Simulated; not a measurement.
# EuSiF: from a guess to a relaxed structure

The task: take a trial cell of EuSiF to zero force and stress, then test the end with a random kick.

Program: an electronic-structure code. Level of theory: DFT PBE, scalar-relativistic, plane waves, PAW. These are calculated values, not measurements.

1 further run of the same task is left out (it didn't finish). Runs told in other sessions of the task aren't counted.

## Step 1: The starting structure

It takes space group P-6m2 (No. 187, hexagonal). The conventional cell has a = 4.234 Å, b = 4.234 Å, c = 3.685 Å, α = 90.00°, β = 90.00°, γ = 120.00°. Eu (site symmetry -6m2) has 6 Si at 3.06 Å and 6 F at 3.06 Å in its first shell of neighbours. Si (site symmetry -6m2) has 3 F at 2.44 Å and 6 Eu at 3.06 Å in its first shell of neighbours. F (site symmetry -6m2) has 3 Si at 2.44 Å and 6 Eu at 3.06 Å in its first shell of neighbours.

As a file:

```
Eu Si F
1.0
     4.23373    0.00000    0.00000
    -2.11686    3.66652    0.00000
     0.00000    0.00000    3.68526
Eu Si F
1 1 1
Direct
  0.33333 0.66667 0.00000
  0.00000 0.00000 0.50000
  0.66667 0.33333 0.50000
```

The cell is invented: species swapped into a database cell of ErCuGe (P-6m2, No. 187), with Eu on the Er sites, F on the Cu sites and Si on the Ge sites. Lengths come from tabulated atomic sizes and are only a guess.

## Step 2: A first look at the guess

The input, input.yaml:

```yaml
crystal:
  lattice:
    - [4.2337295, 0.0, 0.0]
    - [-2.11686475, 3.6665173, 0.0]
    - [0.0, 0.0, 3.68526377]
  atoms:
    - { symbol: Eu, position: [0.33333333, 0.66666667, 0.0], spin: 7.0 }
    - { symbol: Si, position: [0.0, 0.0, 0.5] }
    - { symbol: F, position: [0.66666667, 0.33333333, 0.5] }
basis:
  ecutwfc: 420
kpoints:
  mp_grid: { grid: [6, 6, 6] }
hamiltonian:
  xc: pbe
scf:
  occupations: { method: gaussian, width: 0.1 }
  lower_state_search: "off"
output:
  forces: true
  stress: true
  eigenvalues: true
  populations: true
magnetization:
  spin_polarized: true
```

Command:

```bash
$ dft run input.yaml --threads 1 --pin off --max-ram 2560MiB --backend cpu --events-out ev --progress --plain --runs-dir out
```

Log, cut to the lines that bear on the results:

```text
Warning: RAYON_NUM_THREADS=1 ignored (pool sized by the plan → 1); use --threads N
Eu: projections on atomic orbitals take those of the free atom [Kr 4d10] 4f7 5s2 5p6 5d0 6s2, of charge +0.00 (hamiltonian.pseudopotentials.projection_atoms); the dataset's partial waves leave at most 1.0e-3 of an orbital's norm unspanned inside its sphere
[...]
Pseudopotentials: kind: paw
Pseudopotential: Eu, paw, valence charge 17, recommended cutoff 420 eV (normal), Eu.paw
Pseudopotential: Si, paw, valence charge 4, recommended cutoff 420 eV (normal), Si.paw
Pseudopotential: F, paw, valence charge 7, recommended cutoff 420 eV (normal), F.paw
Functional definition: PBE
[...]
Crystal: 3 atoms, lattice volume = 57.207 Å³
[...]
E sigma→0 (E₀):  -10210.463676 eV
Entropy (-TS):   -0.018346 eV (-6.115 meV/atom)
Fermi energy:    10.334538 eV
[...]
--- Forces (eV/Å), atoms counted from 1 ---
  atom   1  Eu    -0.00000000    -0.00000000     0.00000000
  atom   2  Si    -0.00000000    -0.00000000     0.00000000
  atom   3  F     -0.00000000    -0.00000000     0.00000000
[...]
--- Stress (GPa, compression-positive) ---
        4.221058       0.000000       0.000000
        0.000000       4.221058       0.000000
        0.000000       0.000000       3.281837
  P = ⅓ Tr σ = 3.9080 GPa (39.080 kbar)
--- Band table (eV; the first three rows and the last of 56) ---
[... band rows left out ...]
[...]
--- Löwdin populations: 3 sites ---
  site symbol       q [e]    m [muB]
     0     Eu     16.8270     6.8424
     1     Si      3.6726    -0.0590
     2      F      7.4163     0.0055
  spilling = 0.003004 (of n_electrons = 28.000000)
```

Wall time 6.8 s (1 thread of Intel Xeon 6975P-C (Granite Rapids), shared host); peak memory 0.43 GiB.

By site:

```csv
atom,moment in the atom's sphere (μB),Löwdin electrons
Eu1,6.65,16.83
Si2,-0.02,3.67
F3,0.00,7.42
```

From the probe: pressure 3.9 GPa, largest force 0.00 eV/Å, gap on this mesh none (metal). The coarse relaxation is skipped.

[end of part 1 of 3]
